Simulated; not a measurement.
Geometry optimisation, DFT PBE-D3(BJ), scalar-relativistic, plane waves, PAW.

input.yaml

```yaml
crystal:
  lattice:
    - [7.8584, 0.0, 0.0]
    - [0.0, 9.712, 0.0]
    - [0.0, 0.0, 16.671312]
  atoms:
    - { symbol: La, position: [0.0, 0.0, 0.0599833] }
    - { symbol: La, position: [0.0, 0.5, 0.0599833] }
    - { symbol: I, position: [0.25, 0.25, 0.1280201] }
    - { symbol: I, position: [0.5, 0.75, 0.1960568] }
    - { symbol: La, position: [0.25, 0.0, 0.2640936] }
    - { symbol: La, position: [0.25, 0.5, 0.2640936] }
    - { symbol: I, position: [0.5, 0.25, 0.3321304] }
    - { symbol: I, position: [0.25, 0.75, 0.4001672] }
    - { symbol: La, position: [0.5, 0.0, 0.0599833] }
    - { symbol: La, position: [0.5, 0.5, 0.0599833] }
    - { symbol: I, position: [0.75, 0.25, 0.1280201] }
    - { symbol: I, position: [1.0, 0.75, 0.1960568] }
    - { symbol: La, position: [0.75, 0.0, 0.2640936] }
    - { symbol: La, position: [0.75, 0.5, 0.2640936] }
    - { symbol: I, position: [1.0, 0.25, 0.3321304] }
    - { symbol: I, position: [0.75, 0.75, 0.4001672] }
    - { symbol: I, position: [0.3715926, -0.0062878, 0.4769458], spin: 1.0 }
magnetization:
  spin_polarized: true
basis:
  ecutwfc: 420.0
kpoints:
  mp_grid: { grid: [2, 1, 1] }
hamiltonian:
  xc: pbe
  dispersion: d3bj
scf:
  occupations: { method: gaussian, width: 0.02 }
  lower_state_search: "off"
relax:
  f_tol: 0.03
  max_steps: 60
  adjacent_minimum: "off"
  constraints: [{ sites: [0, 1, 2, 8, 9, 10] }]
output:
  write_density: true
  write_potential: true
  elf: true
  volumetric_format: npy
```

Run as:

```bash
$ dft run input.yaml --threads 4 --pin off --max-ram 10240MiB --backend cpu --events-out ev --progress --plain --runs-dir out
```

Where does it end, and by what steps?

It converged. The force dipped under the threshold on the way, but the program's further checks kept it going. Limits of this set-up: coarse k mesh, thin slab, slab without dipole correction. After 11 steps the energy has fallen by 1.793 eV; I17 moved furthest, 1.07 Å. Parted: I8–I17 (2.86 → 3.78 Å).

```json
{"step": "0", "energy less start (eV)": "0.0000", "largest force component (eV/Å)": "2.589", "accepted": "yes"}
{"step": "1", "energy less start (eV)": "-0.8758", "largest force component (eV/Å)": "1.278", "accepted": "yes"}
{"step": "2", "energy less start (eV)": "-1.3985", "largest force component (eV/Å)": "0.517", "accepted": "yes"}
{"step": "3", "energy less start (eV)": "-1.6615", "largest force component (eV/Å)": "0.246", "accepted": "yes"}
{"step": "4", "energy less start (eV)": "-1.7102", "largest force component (eV/Å)": "0.182", "accepted": "yes"}
{"step": "5", "energy less start (eV)": "-1.7439", "largest force component (eV/Å)": "0.172", "accepted": "yes"}
{"step": "6", "energy less start (eV)": "-1.7719", "largest force component (eV/Å)": "0.068", "accepted": "yes"}
{"step": "7", "energy less start (eV)": "-1.7868", "largest force component (eV/Å)": "0.036", "accepted": "yes"}
{"step": "8", "energy less start (eV)": "-1.7910", "largest force component (eV/Å)": "0.071", "accepted": "yes"}
{"step": "9", "energy less start (eV)": "-1.7928", "largest force component (eV/Å)": "0.029", "accepted": "yes"}
{"step": "10", "energy less start (eV)": "-1.7928", "largest force component (eV/Å)": "0.029", "accepted": "yes"}
{"step": "11", "energy less start (eV)": "-1.7934", "largest force component (eV/Å)": "0.016", "accepted": "yes"}
```

```xyz
17
Lattice="7.8584 0.0000 0.0000 0.0000 9.7120 0.0000 0.0000 0.0000 16.6713" Properties=species:S:1:pos:R:3
La 0.000 0.000 1.000
La 0.000 4.856 1.000
I 1.965 2.428 2.134
I 3.908 7.344 3.132
La 1.964 -0.280 5.086
La 1.970 4.826 4.185
I 3.982 2.579 5.581
I 1.900 6.604 6.708
La 3.929 0.000 1.000
La 3.929 4.856 1.000
I 5.894 2.428 2.134
I 7.868 7.351 3.151
La 5.903 0.060 4.357
La 5.876 4.961 4.296
I 7.812 2.573 5.573
I 5.831 7.421 6.536
I 1.972 0.431 8.040
```

The run took 10 min on 4 threads of Intel(R) Xeon(R) Platinum 8259CL CPU @ 2.50GHz (Skylake/Cascade Lake) (shared host), peak memory 4.1 GiB.
